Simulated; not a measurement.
# AlGeF (triplet): PBE, r2SCAN, PBE0, B3LYP, CAM-B3LYP over vertical spin and charge gaps and displaced geometries, cc-pVDZ, part 2 of 3

Gaussian basis; cc-pVDZ, all electrons in the functionals.

### 16 PBE0, charge 0, triplet

Input file in.yaml:

```yaml
crystal:
  periodic: [false, false, false]
  atoms:
    - {symbol: F, position_ang: [0.000000, 0.000000, -1.903100]}
    - {symbol: Al, position_ang: [0.000000, 0.000000, -0.254900]}
    - {symbol: Ge, position_ang: [0.000000, 0.000000, 2.158000]}
basis:
  gaussian: {orbitals: cc-pVDZ}
magnetization: {spin_polarized: true, initial_magnetization: 2}
hamiltonian: {xc: {name: PBE0}}
output: {forces: true, orbitals: {seedname: orbitals}}
```

Launch:

```
dft run in.yaml --threads 1 --pin off --events-out ev --progress --plain --max-ram 2393MiB
```

Standard output:

```text
Functional definition: PBE0
  name "PBE0"
  cite "Adamo & Barone, J. Chem. Phys. 110, 6158 (1999) doi:10.1063/1.478522"
  cite "Perdew, Burke & Ernzerhof, Phys. Rev. Lett. 77, 3865 (1996) doi:10.1103/PhysRevLett.77.3865"
  parent pbe
  parameter a = 0.25
  parameter kappa = 0.804
  parameter beta = 0.06672455060314922
  exchange = (1 - a)*pbe_x(kappa = kappa, mu = beta*pi^2/3) + a*exact_x
  correlation = pbe_c(beta = beta)
638 factors; integrals over basis functions are off by at most 7.2e-4 eV
mean field evaluation 1: about -65817.0071 eV, gradient 2.4e1 eV
mean field evaluation 2: about -65811.8733 eV, gradient 4.7e1 eV
mean field evaluation 4: about -65818.8422 eV, gradient 1.6e0 eV
mean field evaluation 8: about -65818.9004 eV, gradient 7.6e-2 eV
mean field evaluation 16: about -65818.9005 eV, gradient 1.2e-4 eV
mean field -65818.90050818 eV, -2418.7999800226 hartree, gradient 8.5e-6 eV, S^2 2.003816; 0 other end points of the search recorded, 0 dependent functions left out
the calculation of the forces begins
reference -65818.90053492 eV, -2418.7999810050 hartree; 28, 26 occupied and 31, 33 virtual orbitals, 638 factors
Total energy: -65818.90053492 eV, -2418.7999810050 hartree
Atom 0 at     0.000000     0.000000    -1.903100 Å, force    -0.000000    -0.000000    -1.368928 eV/Å
Atom 1 at     0.000000     0.000000    -0.254900 Å, force    -0.000000     0.000000     1.294304 eV/Å
Atom 2 at     0.000000     0.000000     2.158000 Å, force     0.000000     0.000000     0.074624 eV/Å
Dipole moment:     0.000000    -0.000000     0.007765 e Å
```

Wall time 6 s (1 thread of Arm Neoverse N1, shared host).

From the report: ⟨S²⟩ of the determinant 2.004 (pure triplet: 2.00).

The fields below are evaluated on a grid from the run's orbitals.

Frontier orbitals at PBE0/cc-pVDZ (alpha spin), with the share of their density that lies nearest to each atom:

| orbital | energy (eV) | lies on |
| --- | --- | --- |
| HOMO | -5.81 | Ge3 77 %; Al2 22 % |
| LUMO | -1.86 | Ge3 45 %; Al2 40 %; F1 15 % |

ELF in a plane through or near 3 of the atoms.

Values, 10 rows by 14 columns:
```
0.00 0.00 0.00 0.00 0.00 0.00 0.04 0.09 0.07 0.08 0.10 0.06 0.01 0.00
0.00 0.00 0.00 0.00 0.00 0.02 0.28 0.48 0.26 0.28 0.43 0.36 0.11 0.00
0.00 0.00 0.00 0.02 0.08 0.06 0.37 0.76 0.46 0.48 0.69 0.68 0.30 0.02
0.00 0.00 0.04 0.32 0.59 0.42 0.14 0.64 0.69 0.43 0.38 0.73 0.64 0.09
0.00 0.00 0.16 0.67 0.76 0.72 0.64 0.17 0.66 0.18 0.63 0.39 0.80 0.16
0.00 0.00 0.20 0.73 0.17 0.76 0.84 0.42 0.62 0.24 0.33 0.29 0.81 0.18
0.00 0.00 0.10 0.52 0.80 0.60 0.09 0.19 0.70 0.26 0.26 0.57 0.75 0.13
0.00 0.00 0.01 0.12 0.30 0.20 0.33 0.82 0.60 0.54 0.64 0.79 0.47 0.05
0.00 0.00 0.00 0.01 0.03 0.03 0.35 0.69 0.39 0.41 0.63 0.58 0.23 0.02
0.00 0.00 0.00 0.00 0.00 0.01 0.15 0.24 0.15 0.16 0.24 0.17 0.03 0.00
```
The map spans 9.5 Å across and 5.2 Å up, centred on the molecule. Atoms in the plane (x, y in Å): F1 (-1.9, 0.0), Al2 (-0.3, 0.0), Ge3 (2.2, 0.0).

log10 of the density (e/Å³) in the same plane.

Ten even steps from ' ' (-4.0) to '@' (2.0):
```
                  ......::::::::::::::::::::::::....    
                ....::::::::----------------::::::....  
            ....::::::--------------------------::::..  
          ..::::----------==================------::....
        ....::----------======================----::::..
        ..::--====================++++++++++====----::..
        ::--==++++++++++++++++++++++++++++++++====--::::
      ..--==++******++++++**++++++++********++++==--::::
      ..--==++######****##%%**++++****%%%%##**++==--::::
      ::==++**##%%##****%%@@##**++**##@@@@##**++==----::
      ::==++**##%%##****%%@@##**++**##@@@@##**++==----::
      ..--==++######****##%%**++++****%%%%##**++==--::::
      ..--==++********++****++++++++****##**++++==--::::
        ::--==++++++++++++++++++++++++++**++++====--::::
        ..::--======================++++++++====----::..
        ....::----------======================----::::..
          ..::::----------====================----::....
            ....::::::--------------------------::::..  
                ....::::::::----------------::::::....  
                  ......::::::::::::::::::::::::....    
```
The map spans 9.5 Å across and 5.2 Å up, centred on the molecule. Atoms in the plane (x, y in Å): F1 (-1.9, 0.0), Al2 (-0.3, 0.0), Ge3 (2.2, 0.0).

On the surface of density 0.002 e/bohr³ the electrostatic potential runs from -1.01 V near F1 to 2.07 V near Al2.

The spin density lies nearest to Ge3 77 %; Al2 22 %.

### 17 PBE0, charge 0, singlet

Edit in.yaml of step 16 so:

```diff
@@ -8,4 +8,4 @@
   gaussian: {orbitals: cc-pVDZ}
-magnetization: {spin_polarized: true, initial_magnetization: 2}
+magnetization: {spin_polarized: true, initial_magnetization: 0}
 hamiltonian: {xc: {name: PBE0}}
-output: {forces: true, orbitals: {seedname: orbitals}}
+output: {orbitals: {seedname: orbitals}}
```

The command is unchanged.

Standard output, cut to the lines that bear on the results:

```text
Functional definition: PBE0
  name "PBE0"
  cite "Adamo & Barone, J. Chem. Phys. 110, 6158 (1999) doi:10.1063/1.478522"
  cite "Perdew, Burke & Ernzerhof, Phys. Rev. Lett. 77, 3865 (1996) doi:10.1103/PhysRevLett.77.3865"
  parent pbe
[...]
638 factors; integrals over basis functions are off by at most 7.2e-4 eV
[...]
mean field -65818.65890495 eV, -2418.7911012676 hartree, gradient 1.7e-5 eV, S^2 1.006647; 5 other end points of the search recorded, 0 dependent functions left out
reference -65818.65893032 eV, -2418.7911021998 hartree; 27, 27 occupied and 32, 32 virtual orbitals, 638 factors
Total energy: -65818.65893032 eV, -2418.7911021998 hartree
```

It took 18 s on 1 thread of Arm Neoverse N1, shared host.

From the report: ⟨S²⟩ of the determinant 1.007 (pure singlet: 0.00). The determinant of PBE0 (⟨S²⟩ 1.01) is far from a pure spin state, so its energy mixes those of several spin states; that is harmless only where they are near-degenerate.

From charge 0, triplet: +5.6 kcal/mol.

Orbitals, density, ELF and potential are computed afterwards from the orbital file.

Frontier orbitals at PBE0/cc-pVDZ (alpha spin), with the share of their density that lies nearest to each atom:

| orbital | energy (eV) | lies on |
| --- | --- | --- |
| HOMO | -5.61 | Ge3 76 %; Al2 23 % |
| LUMO | -3.05 | Ge3 66 %; Al2 31 % |

ELF in a plane through or near 3 of the atoms.

Ten even steps from ' ' (0.00) to '@' (0.86):
```
                            ....      ....              
                        ..::--::......::::::....        
                        --++++==--::--========::..      
                        ==**%%##======**####**++::..    
                      ..==##%%%%++==++##%%%%##**--..    
            ..::----::..--**@@@@##******##%%@@%%++::    
          ..--******==::..::##@@%%**++====**%%@@##==..  
        ..--**%%@@%%##::  ....##%%++::::::--**%%%%++..  
        ..==##@@%%@@%%..##%%::--##--::####::==##@@**..  
        ::++%%@@::%%%%..@@##==..##--::**++----##@@##::  
        ::++%%@@..%%%%..@@++==..##--::++--==--##@@##::  
        ..==##@@@@@@%%..##%%::::##--::####::==##@@**..  
        ..--**%%@@%%**::....::##%%++::::::--**%%%%++..  
          ..--******==::..::##@@%%**++====**%%@@##==..  
            ..::----::..--**@@@@##******##%%@@%%++::    
                      ..==##%%%%++==++##%%%%##**--..    
                        ==**%%##======**####**++::..    
                        --++++==--::--========::..      
                        ..::::::......::::::....        
                            ..        ....              
```
The map spans 9.5 Å across and 5.2 Å up, centred on the molecule. Atoms in the plane (x, y in Å): F1 (-1.9, 0.0), Al2 (-0.3, 0.0), Ge3 (2.2, 0.0).

On the surface of density 0.002 e/bohr³ the electrostatic potential runs from -1.02 V near F1 to 2.02 V near Al2.

The spin density lies nearest to Ge3 75 % (both signs); Al2 24 % (both signs).

### 18 PBE0, charge 0, quintet

Edit in.yaml of step 17 so:

```diff
@@ -8,4 +8,4 @@
   gaussian: {orbitals: cc-pVDZ}
-magnetization: {spin_polarized: true, initial_magnetization: 0}
+magnetization: {spin_polarized: true, initial_magnetization: 4}
 hamiltonian: {xc: {name: PBE0}}
-output: {orbitals: {seedname: orbitals}}
+output: {forces: true, orbitals: {seedname: orbitals}}
```

Same command.

Standard output:

```text
Functional definition: PBE0
  name "PBE0"
  cite "Adamo & Barone, J. Chem. Phys. 110, 6158 (1999) doi:10.1063/1.478522"
  cite "Perdew, Burke & Ernzerhof, Phys. Rev. Lett. 77, 3865 (1996) doi:10.1103/PhysRevLett.77.3865"
  parent pbe
  parameter a = 0.25
  parameter kappa = 0.804
  parameter beta = 0.06672455060314922
  exchange = (1 - a)*pbe_x(kappa = kappa, mu = beta*pi^2/3) + a*exact_x
  correlation = pbe_c(beta = beta)
640 factors; integrals over basis functions are off by at most 7.2e-4 eV
mean field evaluation 1: about -65813.7772 eV, gradient 2.3e1 eV
mean field evaluation 2: about -65806.7567 eV, gradient 5.1e1 eV
mean field evaluation 4: about -65815.6624 eV, gradient 7.4e-1 eV
mean field evaluation 8: about -65815.7094 eV, gradient 3.0e-2 eV
mean field evaluation 16: about -65815.7095 eV, gradient 2.1e-5 eV
mean field -65815.70945253 eV, -2418.6827108904 hartree, gradient 2.1e-5 eV, S^2 6.002348; 1 other end points of the search recorded, 0 dependent functions left out
the calculation of the forces begins
reference -65815.70947970 eV, -2418.6827118889 hartree; 29, 25 occupied and 30, 34 virtual orbitals, 640 factors
Total energy: -65815.70947970 eV, -2418.6827118889 hartree
Atom 0 at     0.000000     0.000000    -1.903100 Å, force    -0.000000    -0.000000    -1.950323 eV/Å
Atom 1 at     0.000000     0.000000    -0.254900 Å, force     0.000000    -0.000000     1.031664 eV/Å
Atom 2 at     0.000000     0.000000     2.158000 Å, force     0.000000     0.000000     0.918659 eV/Å
Dipole moment:     0.000000    -0.000000     0.353120 e Å
```

Run time: 6 s. Hardware: 1 thread of Arm Neoverse N1, shared host.

From the report: ⟨S²⟩ of the determinant 6.002 (pure quintet: 6.00).

From charge 0, triplet: +73.6 kcal/mol.

### 19 PBE0, charge 1, doublet

Edit in.yaml of step 18 so:

```diff
@@ -8,4 +8,5 @@
   gaussian: {orbitals: cc-pVDZ}
-magnetization: {spin_polarized: true, initial_magnetization: 4}
+total_charge: 1
+magnetization: {spin_polarized: true, initial_magnetization: 1}
 hamiltonian: {xc: {name: PBE0}}
-output: {forces: true, orbitals: {seedname: orbitals}}
+output: {orbitals: {seedname: orbitals}}
```

The command is unchanged.

Standard output, cut to the lines that bear on the results:

```text
Functional definition: PBE0
  name "PBE0"
  cite "Adamo & Barone, J. Chem. Phys. 110, 6158 (1999) doi:10.1063/1.478522"
  cite "Perdew, Burke & Ernzerhof, Phys. Rev. Lett. 77, 3865 (1996) doi:10.1103/PhysRevLett.77.3865"
  parent pbe
[...]
638 factors; integrals over basis functions are off by at most 7.2e-4 eV
[...]
mean field -65811.00009845 eV, -2418.5096453198 hartree, gradient 2.8e-5 eV, S^2 0.752766; 1 other end points of the search recorded, 0 dependent functions left out
reference -65811.00012637 eV, -2418.5096463459 hartree; 27, 26 occupied and 32, 33 virtual orbitals, 638 factors
Total energy: -65811.00012637 eV, -2418.5096463459 hartree
```

It took 5.5 s on 1 thread of Arm Neoverse N1, shared host.

From the report: ⟨S²⟩ of the determinant 0.753 (pure doublet: 0.75).

From charge 0, triplet: +182.2 kcal/mol.

### 20 PBE0, charge 1, quartet

Edit in.yaml of step 19 so:

```diff
@@ -9,3 +9,3 @@
 total_charge: 1
-magnetization: {spin_polarized: true, initial_magnetization: 1}
+magnetization: {spin_polarized: true, initial_magnetization: 3}
 hamiltonian: {xc: {name: PBE0}}
```

The command is unchanged.

Standard output, cut to the lines that bear on the results:

```text
Functional definition: PBE0
  name "PBE0"
  cite "Adamo & Barone, J. Chem. Phys. 110, 6158 (1999) doi:10.1063/1.478522"
  cite "Perdew, Burke & Ernzerhof, Phys. Rev. Lett. 77, 3865 (1996) doi:10.1103/PhysRevLett.77.3865"
  parent pbe
[...]
638 factors; integrals over basis functions are off by at most 7.2e-4 eV
[...]
mean field -65809.57092241 eV, -2418.4571240691 hartree, gradient 6.4e-5 eV, S^2 3.753149; 0 other end points of the search recorded, 0 dependent functions left out
reference -65809.57095190 eV, -2418.4571251529 hartree; 28, 25 occupied and 31, 34 virtual orbitals, 638 factors
Total energy: -65809.57095190 eV, -2418.4571251529 hartree
```

Wall time 4.7 s (1 thread of Arm Neoverse N1, shared host).

From the report: ⟨S²⟩ of the determinant 3.753 (pure quartet: 3.75).

From charge 0, triplet: +215.1 kcal/mol.

### 21 PBE0, displaced geometry v1

Input file in.yaml:

```yaml
crystal:
  periodic: [false, false, false]
  atoms:
    - {symbol: F, position_ang: [-0.015433, -0.009008, -1.881460]}
    - {symbol: Al, position_ang: [-0.016266, -0.025151, -0.244413]}
    - {symbol: Ge, position_ang: [0.031698, 0.034159, 2.125873]}
basis:
  gaussian: {orbitals: cc-pVDZ}
magnetization: {spin_polarized: true, initial_magnetization: 2}
hamiltonian: {xc: {name: PBE0}}
output: {forces: true, orbitals: {seedname: orbitals}}
```

Launched as before.

Standard output:

```text
Functional definition: PBE0
  name "PBE0"
  cite "Adamo & Barone, J. Chem. Phys. 110, 6158 (1999) doi:10.1063/1.478522"
  cite "Perdew, Burke & Ernzerhof, Phys. Rev. Lett. 77, 3865 (1996) doi:10.1103/PhysRevLett.77.3865"
  parent pbe
  parameter a = 0.25
  parameter kappa = 0.804
  parameter beta = 0.06672455060314922
  exchange = (1 - a)*pbe_x(kappa = kappa, mu = beta*pi^2/3) + a*exact_x
  correlation = pbe_c(beta = beta)
638 factors; integrals over basis functions are off by at most 7.3e-4 eV
mean field evaluation 1: about -65816.9890 eV, gradient 2.4e1 eV
mean field evaluation 2: about -65812.1265 eV, gradient 4.6e1 eV
mean field evaluation 4: about -65818.8141 eV, gradient 1.5e0 eV
mean field evaluation 8: about -65818.8720 eV, gradient 7.3e-2 eV
mean field evaluation 16: about -65818.8720 eV, gradient 5.2e-5 eV
mean field -65818.87202811 eV, -2418.7989333991 hartree, gradient 5.1e-5 eV, S^2 2.003861; 0 other end points of the search recorded, 0 dependent functions left out
the calculation of the forces begins
reference -65818.87205476 eV, -2418.7989343786 hartree; 28, 26 occupied and 31, 33 virtual orbitals, 638 factors
Total energy: -65818.87205476 eV, -2418.7989343786 hartree
Atom 0 at    -0.015433    -0.009008    -1.881460 Å, force    -0.008265     0.001950    -1.759884 eV/Å
Atom 1 at    -0.016266    -0.025151    -0.244413 Å, force     0.005523    -0.002525     1.311768 eV/Å
Atom 2 at     0.031698     0.034159     2.125873 Å, force     0.002742     0.000576     0.448116 eV/Å
Dipole moment:    -0.007819    -0.013119    -0.003196 e Å
```

Wall time 6 s (1 thread of Arm Neoverse N1, shared host).

From the report: ⟨S²⟩ of the determinant 2.004 (pure triplet: 2.00).

From charge 0, triplet: +0.7 kcal/mol.

### 22 PBE0, displaced geometry v2

Input file in.yaml:

```yaml
crystal:
  periodic: [false, false, false]
  atoms:
    - {symbol: F, position_ang: [0.084376, 0.005225, -1.908102]}
    - {symbol: Al, position_ang: [-0.080498, 0.013599, -0.248309]}
    - {symbol: Ge, position_ang: [-0.003878, -0.018825, 2.156411]}
basis:
  gaussian: {orbitals: cc-pVDZ}
magnetization: {spin_polarized: true, initial_magnetization: 2}
hamiltonian: {xc: {name: PBE0}}
output: {forces: true, orbitals: {seedname: orbitals}}
```

Same command.

Standard output:

```text
Functional definition: PBE0
  name "PBE0"
  cite "Adamo & Barone, J. Chem. Phys. 110, 6158 (1999) doi:10.1063/1.478522"
  cite "Perdew, Burke & Ernzerhof, Phys. Rev. Lett. 77, 3865 (1996) doi:10.1103/PhysRevLett.77.3865"
  parent pbe
  parameter a = 0.25
  parameter kappa = 0.804
  parameter beta = 0.06672455060314922
  exchange = (1 - a)*pbe_x(kappa = kappa, mu = beta*pi^2/3) + a*exact_x
  correlation = pbe_c(beta = beta)
638 factors; integrals over basis functions are off by at most 7.1e-4 eV
mean field evaluation 1: about -65817.0030 eV, gradient 2.4e1 eV
mean field evaluation 2: about -65811.4786 eV, gradient 4.8e1 eV
mean field evaluation 4: about -65818.8540 eV, gradient 1.6e0 eV
mean field evaluation 8: about -65818.9143 eV, gradient 7.9e-2 eV
mean field evaluation 16: about -65818.9144 eV, gradient 8.0e-5 eV
mean field -65818.91439454 eV, -2418.8004903368 hartree, gradient 8.0e-5 eV, S^2 2.003822; 0 other end points of the search recorded, 0 dependent functions left out
the calculation of the forces begins
reference -65818.91442127 eV, -2418.8004913192 hartree; 28, 26 occupied and 31, 33 virtual orbitals, 638 factors
Total energy: -65818.91442127 eV, -2418.8004913192 hartree
Atom 0 at     0.084376     0.005225    -1.908102 Å, force     0.018074     0.004008    -0.730335 eV/Å
Atom 1 at    -0.080498     0.013599    -0.248309 Å, force     0.015167    -0.007475     0.593653 eV/Å
Atom 2 at    -0.003878    -0.018825     2.156411 Å, force    -0.033241     0.003467     0.136681 eV/Å
Dipole moment:    -0.050015     0.006816     0.027550 e Å
```

Wall time 6 s (1 thread of Arm Neoverse N1, shared host).

From the report: ⟨S²⟩ of the determinant 2.004 (pure triplet: 2.00).

From charge 0, triplet: -0.3 kcal/mol.

### 23 B3LYP, charge 0, triplet

Input file in.yaml:

```yaml
crystal:
  periodic: [false, false, false]
  atoms:
    - {symbol: F, position_ang: [0.000000, 0.000000, -1.903100]}
    - {symbol: Al, position_ang: [0.000000, 0.000000, -0.254900]}
    - {symbol: Ge, position_ang: [0.000000, 0.000000, 2.158000]}
basis:
  gaussian: {orbitals: cc-pVDZ}
magnetization: {spin_polarized: true, initial_magnetization: 2}
hamiltonian: {xc: {name: B3LYP}}
```

The command is unchanged.

Standard output, cut to the lines that bear on the results:

```text
Functional definition: B3LYP
  name "B3LYP"
  cite "Stephens, Devlin, Chabalowski & Frisch, J. Phys. Chem. 98, 11623 (1994) doi:10.1021/j100096a001"
  cite "Becke, Phys. Rev. A 38, 3098 (1988) doi:10.1103/PhysRevA.38.3098"
  cite "Lee, Yang & Parr, Phys. Rev. B 37, 785 (1988) doi:10.1103/PhysRevB.37.785"
  cite "Vosko, Wilk & Nusair, Can. J. Phys. 58, 1200 (1980) doi:10.1139/p80-159"
[...]
638 factors; integrals over basis functions are off by at most 7.2e-4 eV
[...]
mean field -65833.44576471 eV, -2419.3345083408 hartree, gradient 3.6e-5 eV, S^2 2.002263; 0 other end points of the search recorded, 0 dependent functions left out
reference -65833.44596668 eV, -2419.3345157631 hartree; 28, 26 occupied and 31, 33 virtual orbitals, 638 factors
Total energy: -65833.44596668 eV, -2419.3345157631 hartree
```

Wall time 4.5 s (1 thread of Arm Neoverse N1, shared host).

From the report: ⟨S²⟩ of the determinant 2.002 (pure triplet: 2.00).

### 24 B3LYP, charge 0, singlet

Edit in.yaml of step 23 so:

```diff
@@ -8,3 +8,3 @@
   gaussian: {orbitals: cc-pVDZ}
-magnetization: {spin_polarized: true, initial_magnetization: 2}
+magnetization: {spin_polarized: true, initial_magnetization: 0}
 hamiltonian: {xc: {name: B3LYP}}
```

The command is unchanged.

Standard output, cut to the lines that bear on the results:

```text
Functional definition: B3LYP
  name "B3LYP"
  cite "Stephens, Devlin, Chabalowski & Frisch, J. Phys. Chem. 98, 11623 (1994) doi:10.1021/j100096a001"
  cite "Becke, Phys. Rev. A 38, 3098 (1988) doi:10.1103/PhysRevA.38.3098"
  cite "Lee, Yang & Parr, Phys. Rev. B 37, 785 (1988) doi:10.1103/PhysRevB.37.785"
  cite "Vosko, Wilk & Nusair, Can. J. Phys. 58, 1200 (1980) doi:10.1139/p80-159"
[...]
638 factors; integrals over basis functions are off by at most 7.2e-4 eV
[...]
mean field -65833.26977811 eV, -2419.3280409526 hartree, gradient 2.3e-5 eV, S^2 1.004301; 5 other end points of the search recorded, 0 dependent functions left out
reference -65833.26997860 eV, -2419.3280483205 hartree; 27, 27 occupied and 32, 32 virtual orbitals, 638 factors
Total energy: -65833.26997860 eV, -2419.3280483205 hartree
```

Run time: 18 s. Hardware: 1 thread of Arm Neoverse N1, shared host.

From the report: ⟨S²⟩ of the determinant 1.004 (pure singlet: 0.00). The determinant of B3LYP (⟨S²⟩ 1.00) is far from a pure spin state, so its energy mixes those of several spin states; that is harmless only where they are near-degenerate.

From charge 0, triplet: +4.1 kcal/mol.

### 25 B3LYP, charge 0, quintet

Edit in.yaml of step 24 so:

```diff
@@ -8,3 +8,3 @@
   gaussian: {orbitals: cc-pVDZ}
-magnetization: {spin_polarized: true, initial_magnetization: 0}
+magnetization: {spin_polarized: true, initial_magnetization: 4}
 hamiltonian: {xc: {name: B3LYP}}
```

Launched as before.

Standard output, cut to the lines that bear on the results:

```text
Functional definition: B3LYP
  name "B3LYP"
  cite "Stephens, Devlin, Chabalowski & Frisch, J. Phys. Chem. 98, 11623 (1994) doi:10.1021/j100096a001"
  cite "Becke, Phys. Rev. A 38, 3098 (1988) doi:10.1103/PhysRevA.38.3098"
  cite "Lee, Yang & Parr, Phys. Rev. B 37, 785 (1988) doi:10.1103/PhysRevB.37.785"
  cite "Vosko, Wilk & Nusair, Can. J. Phys. 58, 1200 (1980) doi:10.1139/p80-159"
[...]
640 factors; integrals over basis functions are off by at most 7.2e-4 eV
[...]
mean field -65830.01193203 eV, -2419.2083173174 hartree, gradient 3.7e-5 eV, S^2 6.001519; 1 other end points of the search recorded, 0 dependent functions left out
reference -65830.01213253 eV, -2419.2083246858 hartree; 29, 25 occupied and 30, 34 virtual orbitals, 640 factors
Total energy: -65830.01213253 eV, -2419.2083246858 hartree
```

Run time: 5 s. Hardware: 1 thread of Arm Neoverse N1, shared host.

From the report: ⟨S²⟩ of the determinant 6.002 (pure quintet: 6.00).

From charge 0, triplet: +79.2 kcal/mol.

[end of part 2 of 3]
